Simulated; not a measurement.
# GeHF (triplet): PBE, BLYP, r2SCAN, B97M-V, PBE0, B3LYP, wB97M-V, B2PLYP over vertical spin and charge gaps, def2-QZVPP

How well do these functionals follow the top wave-function level for GeHF (triplet) over vertical spin and charge gaps?

Program: an electronic-structure code, Gaussian basis. Level of theory: def2-QZVPP, all electrons in the functionals, frozen cores in the correlation of double hybrids and RPA. These are calculated values, not measurements.

Plan: PBE, BLYP, r2SCAN, B97M-V, PBE0, B3LYP, wB97M-V, B2PLYP, at charge 0, triplet; charge 0, singlet; charge 0, quintet; charge 1, doublet; charge 1, quartet (not every functional at every point).

10 further runs of the same task are left out: 2 that didn't finish, 8 set aside as unsound or not needed.

### Step 1. The geometry

The geometry is a PBE0/def2-TZVP stationary point (not a proven minimum). No spin-orbit coupling is included. The filled d shell of Ge may be among the frozen orbitals whatever the setting's name suggests.

3 atoms, charge 0, spin multiplicity 3.

Atoms are counted from 1 here; the program's logs count them from 0.

Bond lengths: Ge1–F2 1.745 Å, Ge1–H3 1.562 Å. Angles: F2–Ge1–H3 113.0°.

No dispersion term is added; B97M-V, wB97M-V hold VV10 nonlocal correlation. B3LYP takes the VWN-RPA correlation.

The geometry shown and the zero of energy belong to the point charge 0, triplet. The yardstick, RCCSD(T), and other wave-function levels (R restricted, U unrestricted, valence and pair active spaces) come from earlier runs.

### Step 2. PBE, charge 0, triplet

Contents of in.yaml:

```yaml
crystal:
  periodic: [false, false, false]
  atoms:
    - {symbol: Ge, position_ang: [0.000000, -0.039495, 0.349357]}
    - {symbol: F, position_ang: [0.000000, 0.079196, -1.391730]}
    - {symbol: H, position_ang: [0.000000, 1.353574, 1.054945]}
basis:
  gaussian: {orbitals: "def2-QZVPP.json"}
magnetization: {spin_polarized: true, initial_magnetization: 2}
hamiltonian: {xc: {name: PBE}}
output: {orbitals: {seedname: orbitals}}
```

Started as:

```sh
$ dft run in.yaml --threads 1 --pin off --events-out ev --progress --plain --max-ram 2393MiB
```

Output:

```text
Functional definition: PBE
  name "PBE"
  cite "Perdew, Burke & Ernzerhof, Phys. Rev. Lett. 77, 3865 (1996) doi:10.1103/PhysRevLett.77.3865"
  parent pbe
  parameter kappa = 0.804
  parameter beta = 0.06672455060314922
  exchange = pbe_x(kappa = kappa, mu = beta*pi^2/3)
  correlation = pbe_c(beta = beta)
754 factors; their error is unknown
mean field evaluation 1: about -59238.8584 eV, gradient 3.0e1 eV
mean field evaluation 2: about -59205.7419 eV, gradient 1.0e2 eV
mean field evaluation 4: about -59241.0999 eV, gradient 5.3e0 eV
mean field evaluation 8: about -59241.1689 eV, gradient 1.9e-1 eV
mean field evaluation 16: about -59241.1595 eV, gradient 7.5e-5 eV
mean field -59241.15950904 eV, -2177.0724568571 hartree, gradient 7.5e-5 eV, S^2 2.002474; 0 other end points of the search recorded, 0 dependent functions left out
reference -59241.15954698 eV, -2177.0724582515 hartree; 22, 20 occupied and 154, 156 virtual orbitals, 754 factors
Total energy: -59241.15954698 eV, -2177.0724582515 hartree
```

It took 3.5 s on 1 thread of Arm Neoverse V2, shared host.

From the report: ⟨S²⟩ of the determinant 2.002 (pure triplet: 2.00).

### Step 3. PBE, charge 0, singlet

Changes to in.yaml since step 2:

```diff
@@ -8,3 +8,3 @@
   gaussian: {orbitals: "def2-QZVPP.json"}
-magnetization: {spin_polarized: true, initial_magnetization: 2}
+magnetization: {spin_polarized: true, initial_magnetization: 0}
 hamiltonian: {xc: {name: PBE}}
```

The command is unchanged.

Output:

```text
Functional definition: PBE
  name "PBE"
  cite "Perdew, Burke & Ernzerhof, Phys. Rev. Lett. 77, 3865 (1996) doi:10.1103/PhysRevLett.77.3865"
  parent pbe
  parameter kappa = 0.804
  parameter beta = 0.06672455060314922
  exchange = pbe_x(kappa = kappa, mu = beta*pi^2/3)
  correlation = pbe_c(beta = beta)
754 factors; their error is unknown
mean field evaluation 1: about -59240.0234 eV, gradient 3.2e1 eV
mean field evaluation 2: about -59201.6582 eV, gradient 1.1e2 eV
mean field evaluation 4: about -59242.6639 eV, gradient 6.1e0 eV
mean field evaluation 8: about -59242.7500 eV, gradient 2.0e-1 eV
mean field evaluation 16: about -59242.7406 eV, gradient 2.9e-5 eV
mean field -59242.74059916 eV, -2177.1305608472 hartree, gradient 2.9e-5 eV, S^2 0.000000; 1 other end points of the search recorded, 0 dependent functions left out
reference -59242.74063124 eV, -2177.1305620261 hartree; 21, 21 occupied and 155, 155 virtual orbitals, 754 factors
Total energy: -59242.74063124 eV, -2177.1305620261 hartree
```

Wall time 4 s (1 thread of Arm Neoverse V2, shared host).

From the report: ⟨S²⟩ of the determinant 0.000 (pure singlet: 0.00).

From charge 0, triplet: -152.6 kJ/mol.

### Step 4. PBE, charge 1, doublet

Changes to in.yaml since step 3:

```diff
@@ -8,3 +8,4 @@
   gaussian: {orbitals: "def2-QZVPP.json"}
-magnetization: {spin_polarized: true, initial_magnetization: 0}
+total_charge: 1
+magnetization: {spin_polarized: true, initial_magnetization: 1}
 hamiltonian: {xc: {name: PBE}}
```

Same command.

Output:

```text
Functional definition: PBE
  name "PBE"
  cite "Perdew, Burke & Ernzerhof, Phys. Rev. Lett. 77, 3865 (1996) doi:10.1103/PhysRevLett.77.3865"
  parent pbe
  parameter kappa = 0.804
  parameter beta = 0.06672455060314922
  exchange = pbe_x(kappa = kappa, mu = beta*pi^2/3)
  correlation = pbe_c(beta = beta)
754 factors; their error is unknown
mean field evaluation 1: about -59214.8940 eV, gradient 8.1e1 eV
mean field evaluation 2: about -58938.1129 eV, gradient 1.8e2 eV
mean field evaluation 4: about -59232.5371 eV, gradient 1.6e1 eV
mean field evaluation 8: about -59233.3909 eV, gradient 5.2e-1 eV
mean field evaluation 16: about -59233.3821 eV, gradient 1.0e-3 eV
mean field -59233.38211370 eV, -2176.7866428502 hartree, gradient 3.3e-5 eV, S^2 0.754092; 0 other end points of the search recorded, 0 dependent functions left out
reference -59233.38214868 eV, -2176.7866441356 hartree; 21, 20 occupied and 155, 156 virtual orbitals, 754 factors
Total energy: -59233.38214868 eV, -2176.7866441356 hartree
```

Run time: 3.5 s. Hardware: 1 thread of Arm Neoverse V2, shared host.

From the report: ⟨S²⟩ of the determinant 0.754 (pure doublet: 0.75).

From charge 0, triplet: +750.4 kJ/mol.

### Step 5. BLYP, charge 0, triplet

Changes to in.yaml since step 4:

```diff
@@ -8,5 +8,3 @@
   gaussian: {orbitals: "def2-QZVPP.json"}
-total_charge: 1
-magnetization: {spin_polarized: true, initial_magnetization: 1}
-hamiltonian: {xc: {name: PBE}}
-output: {orbitals: {seedname: orbitals}}
+magnetization: {spin_polarized: true, initial_magnetization: 2}
+hamiltonian: {xc: {name: BLYP}}
```

Launched as before.

Output:

```text
Functional definition: BLYP
  name "BLYP"
  cite "Becke, Phys. Rev. A 38, 3098 (1988) doi:10.1103/PhysRevA.38.3098"
  cite "Lee, Yang & Parr, Phys. Rev. B 37, 785 (1988) doi:10.1103/PhysRevB.37.785"
  parameter beta = 0.0042
  parameter a = 0.04918
  parameter b = 0.132
  parameter c = 0.2533
  parameter d = 0.349
  exchange = b88_x(beta = beta)
  correlation = lyp_c(a = a, b = b, c = c, d = d)
754 factors; their error is unknown
mean field evaluation 1: about -59251.2016 eV, gradient 3.2e1 eV
mean field evaluation 2: about -59211.0416 eV, gradient 1.1e2 eV
mean field evaluation 4: about -59253.7102 eV, gradient 6.1e0 eV
mean field evaluation 8: about -59253.8013 eV, gradient 2.0e-1 eV
mean field evaluation 16: about -59253.7918 eV, gradient 1.0e-4 eV
mean field -59253.79181809 eV, -2177.5366856520 hartree, gradient 1.7e-5 eV, S^2 2.002421; 0 other end points of the search recorded, 0 dependent functions left out
reference -59253.79208083 eV, -2177.5366953077 hartree; 22, 20 occupied and 154, 156 virtual orbitals, 754 factors
Total energy: -59253.79208083 eV, -2177.5366953077 hartree
```

Run time: 3.5 s. Hardware: 1 thread of Arm Neoverse V2, shared host.

From the report: ⟨S²⟩ of the determinant 2.002 (pure triplet: 2.00).

### Step 6. BLYP, charge 0, singlet

Changes to in.yaml since step 5:

```diff
@@ -8,3 +8,3 @@
   gaussian: {orbitals: "def2-QZVPP.json"}
-magnetization: {spin_polarized: true, initial_magnetization: 2}
+magnetization: {spin_polarized: true, initial_magnetization: 0}
 hamiltonian: {xc: {name: BLYP}}
```

Launched as before.

Output:

```text
Functional definition: BLYP
  name "BLYP"
  cite "Becke, Phys. Rev. A 38, 3098 (1988) doi:10.1103/PhysRevA.38.3098"
  cite "Lee, Yang & Parr, Phys. Rev. B 37, 785 (1988) doi:10.1103/PhysRevB.37.785"
  parameter beta = 0.0042
  parameter a = 0.04918
  parameter b = 0.132
  parameter c = 0.2533
  parameter d = 0.349
  exchange = b88_x(beta = beta)
  correlation = lyp_c(a = a, b = b, c = c, d = d)
754 factors; their error is unknown
mean field evaluation 1: about -59252.4571 eV, gradient 3.4e1 eV
mean field evaluation 2: about -59206.6752 eV, gradient 1.2e2 eV
mean field evaluation 4: about -59255.4590 eV, gradient 6.7e0 eV
mean field evaluation 8: about -59255.5657 eV, gradient 1.8e-2 eV
mean field evaluation 16: about -59255.5559 eV, gradient 1.6e-5 eV
mean field -59255.55591088 eV, -2177.6015148665 hartree, gradient 1.5e-5 eV, S^2 0.000000; 1 other end points of the search recorded, 0 dependent functions left out
reference -59255.55616498 eV, -2177.6015242044 hartree; 21, 21 occupied and 155, 155 virtual orbitals, 754 factors
Total energy: -59255.55616498 eV, -2177.6015242044 hartree
```

Run time: 3.6 s. Hardware: 1 thread of Arm Neoverse V2, shared host.

From the report: ⟨S²⟩ of the determinant 0.000 (pure singlet: 0.00).

From charge 0, triplet: -170.2 kJ/mol.

### Step 7. BLYP, charge 1, doublet

Changes to in.yaml since step 6:

```diff
@@ -8,3 +8,4 @@
   gaussian: {orbitals: "def2-QZVPP.json"}
-magnetization: {spin_polarized: true, initial_magnetization: 0}
+total_charge: 1
+magnetization: {spin_polarized: true, initial_magnetization: 1}
 hamiltonian: {xc: {name: BLYP}}
```

Same command.

Output:

```text
Functional definition: BLYP
  name "BLYP"
  cite "Becke, Phys. Rev. A 38, 3098 (1988) doi:10.1103/PhysRevA.38.3098"
  cite "Lee, Yang & Parr, Phys. Rev. B 37, 785 (1988) doi:10.1103/PhysRevB.37.785"
  parameter beta = 0.0042
  parameter a = 0.04918
  parameter b = 0.132
  parameter c = 0.2533
  parameter d = 0.349
  exchange = b88_x(beta = beta)
  correlation = lyp_c(a = a, b = b, c = c, d = d)
754 factors; their error is unknown
mean field evaluation 1: about -59226.9756 eV, gradient 8.3e1 eV
mean field evaluation 2: about -58946.2057 eV, gradient 1.8e2 eV
mean field evaluation 4: about -59245.2100 eV, gradient 1.7e1 eV
mean field evaluation 8: about -59246.2197 eV, gradient 5.3e-1 eV
mean field evaluation 16: about -59246.2110 eV, gradient 1.0e-3 eV
mean field -59246.21099049 eV, -2177.2580953763 hartree, gradient 3.5e-5 eV, S^2 0.753974; 0 other end points of the search recorded, 0 dependent functions left out
reference -59246.21124431 eV, -2177.2581047041 hartree; 21, 20 occupied and 155, 156 virtual orbitals, 754 factors
Total energy: -59246.21124431 eV, -2177.2581047041 hartree
```

It took 4 s on 1 thread of Arm Neoverse V2, shared host.

From the report: ⟨S²⟩ of the determinant 0.754 (pure doublet: 0.75).

From charge 0, triplet: +731.4 kJ/mol.

### Step 8. r2SCAN, charge 0, triplet

Changes to in.yaml since step 7:

```diff
@@ -8,4 +8,3 @@
   gaussian: {orbitals: "def2-QZVPP.json"}
-total_charge: 1
-magnetization: {spin_polarized: true, initial_magnetization: 1}
-hamiltonian: {xc: {name: BLYP}}
+magnetization: {spin_polarized: true, initial_magnetization: 2}
+hamiltonian: {xc: {name: r2SCAN}}
```

The command is unchanged.

Output:

```text
Functional definition: r2SCAN
  name "r2SCAN"
  cite "Furness, Kaplan, Ning, Perdew & Sun, J. Phys. Chem. Lett. 11, 8208 (2020) doi:10.1021/acs.jpclett.0c02405"
  cite "Furness, Kaplan, Ning, Perdew & Sun, J. Phys. Chem. Lett. 11, 9248 (2020) doi:10.1021/acs.jpclett.0c03077"
  parent r2scan
  parameter k0 = 0.174
  parameter k1 = 0.065
  parameter a1 = 4.9479
  exchange = r2scan_x(k0 = k0, k1 = k1, a1 = a1)
  correlation = r2scan_c
754 factors; their error is unknown
mean field evaluation 1: about -59248.8467 eV, gradient 2.7e1 eV
mean field evaluation 2: about -59228.8167 eV, gradient 8.2e1 eV
mean field evaluation 4: about -59250.8661 eV, gradient 3.8e0 eV
mean field evaluation 8: about -59250.9055 eV, gradient 2.0e-1 eV
mean field evaluation 16: about -59250.8959 eV, gradient 1.2e-4 eV
mean field -59250.89592575 eV, -2177.4302635716 hartree, gradient 2.1e-5 eV, S^2 2.005412; 0 other end points of the search recorded, 0 dependent functions left out
reference -59250.89594050 eV, -2177.4302641138 hartree; 22, 20 occupied and 154, 156 virtual orbitals, 754 factors
Total energy: -59250.89594050 eV, -2177.4302641138 hartree
```

Run time: 9 s. Hardware: 1 thread of Arm Neoverse V2, shared host.

From the report: ⟨S²⟩ of the determinant 2.005 (pure triplet: 2.00).

### Step 9. r2SCAN, charge 0, singlet

Changes to in.yaml since step 8:

```diff
@@ -8,3 +8,3 @@
   gaussian: {orbitals: "def2-QZVPP.json"}
-magnetization: {spin_polarized: true, initial_magnetization: 2}
+magnetization: {spin_polarized: true, initial_magnetization: 0}
 hamiltonian: {xc: {name: r2SCAN}}
```

Launched as before.

Output:

```text
Functional definition: r2SCAN
  name "r2SCAN"
  cite "Furness, Kaplan, Ning, Perdew & Sun, J. Phys. Chem. Lett. 11, 8208 (2020) doi:10.1021/acs.jpclett.0c02405"
  cite "Furness, Kaplan, Ning, Perdew & Sun, J. Phys. Chem. Lett. 11, 9248 (2020) doi:10.1021/acs.jpclett.0c03077"
  parent r2scan
  parameter k0 = 0.174
  parameter k1 = 0.065
  parameter a1 = 4.9479
  exchange = r2scan_x(k0 = k0, k1 = k1, a1 = a1)
  correlation = r2scan_c
754 factors; their error is unknown
mean field evaluation 1: about -59249.9429 eV, gradient 2.9e1 eV
mean field evaluation 2: about -59225.0073 eV, gradient 9.1e1 eV
mean field evaluation 4: about -59252.2319 eV, gradient 4.2e0 eV
mean field evaluation 8: about -59252.2695 eV, gradient 1.8e-1 eV
mean field evaluation 16: about -59252.2695 eV, gradient 2.8e-5 eV
mean field -59252.26953223 eV, -2177.4807426787 hartree, gradient 1.9e-5 eV, S^2 0.000000; 1 other end points of the search recorded, 0 dependent functions left out
reference -59252.26954496 eV, -2177.4807431465 hartree; 21, 21 occupied and 155, 155 virtual orbitals, 754 factors
Total energy: -59252.26954496 eV, -2177.4807431465 hartree
```

It took 18 s on 1 thread of Arm Neoverse V2, shared host; peak memory 0.35 GiB.

From the report: ⟨S²⟩ of the determinant 0.000 (pure singlet: 0.00).

From charge 0, triplet: -132.5 kJ/mol.

### Step 10. r2SCAN, charge 1, doublet

Changes to in.yaml since step 9:

```diff
@@ -8,3 +8,4 @@
   gaussian: {orbitals: "def2-QZVPP.json"}
-magnetization: {spin_polarized: true, initial_magnetization: 0}
+total_charge: 1
+magnetization: {spin_polarized: true, initial_magnetization: 1}
 hamiltonian: {xc: {name: r2SCAN}}
```

Launched as before.

Output:

```text
Functional definition: r2SCAN
  name "r2SCAN"
  cite "Furness, Kaplan, Ning, Perdew & Sun, J. Phys. Chem. Lett. 11, 8208 (2020) doi:10.1021/acs.jpclett.0c02405"
  cite "Furness, Kaplan, Ning, Perdew & Sun, J. Phys. Chem. Lett. 11, 9248 (2020) doi:10.1021/acs.jpclett.0c03077"
  parent r2scan
  parameter k0 = 0.174
  parameter k1 = 0.065
  parameter a1 = 4.9479
  exchange = r2scan_x(k0 = k0, k1 = k1, a1 = a1)
  correlation = r2scan_c
754 factors; their error is unknown
mean field evaluation 1: about -59226.5176 eV, gradient 7.5e1 eV
mean field evaluation 2: about -58969.5564 eV, gradient 1.8e2 eV
mean field evaluation 4: about -59242.5341 eV, gradient 1.2e1 eV
mean field evaluation 8: about -59242.9057 eV, gradient 2.3e-1 eV
mean field evaluation 16: about -59242.8996 eV, gradient 7.4e-5 eV
mean field -59242.89959513 eV, -2177.1364038414 hartree, gradient 7.5e-5 eV, S^2 0.759703; 0 other end points of the search recorded, 0 dependent functions left out
reference -59242.89960719 eV, -2177.1364042845 hartree; 21, 20 occupied and 155, 156 virtual orbitals, 754 factors
Total energy: -59242.89960719 eV, -2177.1364042845 hartree
```

Run time: 8 s. Hardware: 1 thread of Arm Neoverse V2, shared host.

From the report: ⟨S²⟩ of the determinant 0.760 (pure doublet: 0.75).

From charge 0, triplet: +771.5 kJ/mol.

### Step 11. B97M-V, charge 0, triplet

Changes to in.yaml since step 10:

```diff
@@ -8,4 +8,3 @@
   gaussian: {orbitals: "def2-QZVPP.json"}
-total_charge: 1
-magnetization: {spin_polarized: true, initial_magnetization: 1}
-hamiltonian: {xc: {name: r2SCAN}}
+magnetization: {spin_polarized: true, initial_magnetization: 2}
+hamiltonian: {xc: {name: B97M-V}}
```

Launched as before.

Output, shortened:

```text
Functional definition: B97M-V
  name "B97M-V"
  cite "Mardirossian & Head-Gordon, J. Chem. Phys. 142, 074111 (2015) doi:10.1063/1.4907719"
  cite "Becke, J. Chem. Phys. 107, 8554 (1997) doi:10.1063/1.475007"
  cite "Vydrov & Van Voorhis, J. Chem. Phys. 133, 244103 (2010) doi:10.1063/1.3521275"
  # Of w^i u^j: cxij and so on, Table III.
[...]
  gx(w, u) = cx00 + cx01*u + cx02*u^2 + (cx10 + cx11*u)*w
  gss(w, u) = css00 + css02*u^2 + css10*w + (css32*w^3 + css42*w^4)*u^2
  gos(w, u) = cos00 + cos01*u + cos03*u^3 + cos10*w + cos32*w^3*u^2
[...]
      + integral(e_c_pw_mod_opposite_spin*gos(b97_w_opposite, b97_u_opposite)) + vv10(b, c)
754 factors; their error is unknown
[...]
mean field -59240.41560337 eV, -2177.0451188278 hartree, gradient 1.9e-5 eV, S^2 2.002650; 0 other end points of the search recorded, 0 dependent functions left out
reference -59240.41565765 eV, -2177.0451208226 hartree; 22, 20 occupied and 154, 156 virtual orbitals, 754 factors
Total energy: -59240.41565765 eV, -2177.0451208226 hartree
```

Wall time 16 s (1 thread of Arm Neoverse V2, shared host); peak memory 0.27 GiB.

From the report: ⟨S²⟩ of the determinant 2.003 (pure triplet: 2.00).

### Step 12. B97M-V, charge 0, singlet

Changes to in.yaml since step 11:

```diff
@@ -8,3 +8,3 @@
   gaussian: {orbitals: "def2-QZVPP.json"}
-magnetization: {spin_polarized: true, initial_magnetization: 2}
+magnetization: {spin_polarized: true, initial_magnetization: 0}
 hamiltonian: {xc: {name: B97M-V}}
```

The command is unchanged.

Output, shortened:

```text
Functional definition: B97M-V
  name "B97M-V"
  cite "Mardirossian & Head-Gordon, J. Chem. Phys. 142, 074111 (2015) doi:10.1063/1.4907719"
  cite "Becke, J. Chem. Phys. 107, 8554 (1997) doi:10.1063/1.475007"
  cite "Vydrov & Van Voorhis, J. Chem. Phys. 133, 244103 (2010) doi:10.1063/1.3521275"
  # Of w^i u^j: cxij and so on, Table III.
[...]
  gx(w, u) = cx00 + cx01*u + cx02*u^2 + (cx10 + cx11*u)*w
  gss(w, u) = css00 + css02*u^2 + css10*w + (css32*w^3 + css42*w^4)*u^2
  gos(w, u) = cos00 + cos01*u + cos03*u^3 + cos10*w + cos32*w^3*u^2
[...]
      + integral(e_c_pw_mod_opposite_spin*gos(b97_w_opposite, b97_u_opposite)) + vv10(b, c)
754 factors; their error is unknown
[...]
mean field -59242.13127730 eV, -2177.1081686819 hartree, gradient 7.0e-6 eV, S^2 0.000000; 1 other end points of the search recorded, 0 dependent functions left out
reference -59242.13132522 eV, -2177.1081704431 hartree; 21, 21 occupied and 155, 155 virtual orbitals, 754 factors
Total energy: -59242.13132522 eV, -2177.1081704431 hartree
```

Wall time 13 s (1 thread of Arm Neoverse V2, shared host); peak memory 0.26 GiB.

From the report: ⟨S²⟩ of the determinant 0.000 (pure singlet: 0.00).

From charge 0, triplet: -165.5 kJ/mol.

### Step 13. B97M-V, charge 1, doublet

Changes to in.yaml since step 12:

```diff
@@ -8,3 +8,4 @@
   gaussian: {orbitals: "def2-QZVPP.json"}
-magnetization: {spin_polarized: true, initial_magnetization: 0}
+total_charge: 1
+magnetization: {spin_polarized: true, initial_magnetization: 1}
 hamiltonian: {xc: {name: B97M-V}}
```

The command is unchanged.

Output, shortened:

```text
Functional definition: B97M-V
  name "B97M-V"
  cite "Mardirossian & Head-Gordon, J. Chem. Phys. 142, 074111 (2015) doi:10.1063/1.4907719"
  cite "Becke, J. Chem. Phys. 107, 8554 (1997) doi:10.1063/1.475007"
  cite "Vydrov & Van Voorhis, J. Chem. Phys. 133, 244103 (2010) doi:10.1063/1.3521275"
  # Of w^i u^j: cxij and so on, Table III.
[...]
  gx(w, u) = cx00 + cx01*u + cx02*u^2 + (cx10 + cx11*u)*w
  gss(w, u) = css00 + css02*u^2 + css10*w + (css32*w^3 + css42*w^4)*u^2
  gos(w, u) = cos00 + cos01*u + cos03*u^3 + cos10*w + cos32*w^3*u^2
[...]
      + integral(e_c_pw_mod_opposite_spin*gos(b97_w_opposite, b97_u_opposite)) + vv10(b, c)
754 factors; their error is unknown
[...]
mean field -59232.63042267 eV, -2176.7590187143 hartree, gradient 5.5e-5 eV, S^2 0.754221; 0 other end points of the search recorded, 0 dependent functions left out
reference -59232.63047263 eV, -2176.7590205502 hartree; 21, 20 occupied and 155, 156 virtual orbitals, 754 factors
Total energy: -59232.63047263 eV, -2176.7590205502 hartree
```

Wall time 16 s (1 thread of Arm Neoverse V2, shared host); peak memory 0.26 GiB.

From the report: ⟨S²⟩ of the determinant 0.754 (pure doublet: 0.75).

From charge 0, triplet: +751.2 kJ/mol.

### Step 14. PBE0, charge 0, triplet

Changes to in.yaml since step 13:

```diff
@@ -8,4 +8,4 @@
   gaussian: {orbitals: "def2-QZVPP.json"}
-total_charge: 1
-magnetization: {spin_polarized: true, initial_magnetization: 1}
-hamiltonian: {xc: {name: B97M-V}}
+magnetization: {spin_polarized: true, initial_magnetization: 2}
+hamiltonian: {xc: {name: PBE0}}
+output: {orbitals: {seedname: orbitals}}
```

Same command.

Output:

```text
Functional definition: PBE0
  name "PBE0"
  cite "Adamo & Barone, J. Chem. Phys. 110, 6158 (1999) doi:10.1063/1.478522"
  cite "Perdew, Burke & Ernzerhof, Phys. Rev. Lett. 77, 3865 (1996) doi:10.1103/PhysRevLett.77.3865"
  parent pbe
  parameter a = 0.25
  parameter kappa = 0.804
  parameter beta = 0.06672455060314922
  exchange = (1 - a)*pbe_x(kappa = kappa, mu = beta*pi^2/3) + a*exact_x
  correlation = pbe_c(beta = beta)
801 factors; their error is unknown
mean field evaluation 1: about -59240.4493 eV, gradient 2.5e1 eV
mean field evaluation 2: about -59233.1866 eV, gradient 5.5e1 eV
mean field evaluation 4: about -59242.2937 eV, gradient 1.9e0 eV
mean field evaluation 8: about -59242.4477 eV, gradient 3.1e-1 eV
mean field evaluation 16: about -59242.4478 eV, gradient 3.0e-5 eV
mean field -59242.44780115 eV, -2177.1198007190 hartree, gradient 3.0e-5 eV, S^2 2.003901; 0 other end points of the search recorded, 0 dependent functions left out
reference -59242.44782969 eV, -2177.1198017676 hartree; 22, 20 occupied and 154, 156 virtual orbitals, 801 factors
Total energy: -59242.44782969 eV, -2177.1198017676 hartree
```

Wall time 5.5 s (1 thread of Arm Neoverse V2, shared host); peak memory 0.34 GiB.

From the report: ⟨S²⟩ of the determinant 2.004 (pure triplet: 2.00).

[end of part 1 of 2]
